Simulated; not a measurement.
# Rh: levels at named points

The task, for Rh: read the levels at named points of the zone under several functionals.

Method: DFT PBEsol, scalar-relativistic, plane waves, PAW.

That is the level of the relaxation; later steps name their own.

### Step 1. Starting point

Symmetry: Fm-3m, No. 225, cubic system. Conventional cell: a = 3.796 Å, b = 3.796 Å, c = 3.796 Å, α = 90.00°, β = 90.00°, γ = 90.00°. Rh (site symmetry m-3m) has 12 Rh at 2.68 Å as nearest neighbours.

As a file:

```xyz
1
Lattice="0.0000 1.8979 1.8979 1.8979 0.0000 1.8979 1.8979 1.8979 0.0000" Properties=species:S:1:pos:R:3 pbc="T T T"
Rh    0.0000    0.0000    0.0000
```

(A quick probe on a coarse mesh, which set the mesh and smearing, is not shown.)

### Step 3. Full relaxation

The input, input.yaml:

```yaml
crystal:
  lattice:
    - [0.0, 1.89785, 1.89785]
    - [1.89785, 0.0, 1.89785]
    - [1.89785, 1.89785, 0.0]
  atoms:
    - { symbol: Rh, position: [0.0, 0.0, 0.0] }
basis:
  ecutwfc: 420
kpoints:
  mp_grid: { grid: [18, 18, 18] }
hamiltonian:
  xc: pbesol
scf:
  occupations: { method: gaussian, width: 0.1 }
output:
  forces: true
  stress: true
  eigenvalues: true
  write_density: true
  write_potential: true
  elf: true
  volumetric_format: npy
relax:
  adjacent_minimum: "off"
  f_tol: 0.005
  max_steps: 80
  cell: { stress_tol: 0.05 }
```

Command:

```console
> dft run input.yaml --threads 1 --pin off --max-ram 2560MiB --backend cpu --events-out ev --progress --plain --runs-dir out
```

Further runs follow: levels with PBEsol; the run at r2SCAN; the run at PBEsol, spin-orbit coupling.

**Question.** What will these runs give? Wanted: relaxed cell; volume; gap, PBEsol, spin-orbit coupling.

The runs gave:

```
                        quantity                                                                      value
     relaxed cell (conventional)  a = 3.780 Å, b = 3.780 Å, c = 3.780 Å, α = 90.00°, β = 90.00°, γ = 90.00°
            space group (0.01 Å)                                                            Fm-3m (No. 225)
                          volume                                                              13.50 Å³/atom
gap, PBEsol, spin-orbit coupling                                                                    0.00 eV
```

Relaxation lowered the volume by 1.2 %. Measured lattice constant a of Rh: 3.803 Å (quoted in “Strong-coupling superconductivity of SrIr2 and SrRh2: Phonon engineering of metallic Ir and Rh”, 2021, arxiv:2108.03692). This calculation gives 3.780 Å (-0.6 %). That is the cell relaxed with PBEsol, without thermal expansion or zero-point motion. At PBEsol, spin-orbit coupling the bands touch or overlap.

**Sources of the measured values.**

From “Strong-coupling superconductivity of SrIr2 and SrRh2: Phonon engineering of metallic Ir and Rh”, 2021, arxiv:2108.03692, for a bulk crystal of Rh: lattice constant a 3.803 Å.

Timing: 5 timed runs behind this took 1.3 to 36 s of wall time each (median 11 s), on one thread of AMD EPYC (Zen 3). For example: PBEsol single point, 1.3 s; PBEsol cell relaxation, 23 s. This isn't a like-for-like benchmark. The hosts were shared, and the program was a development build.
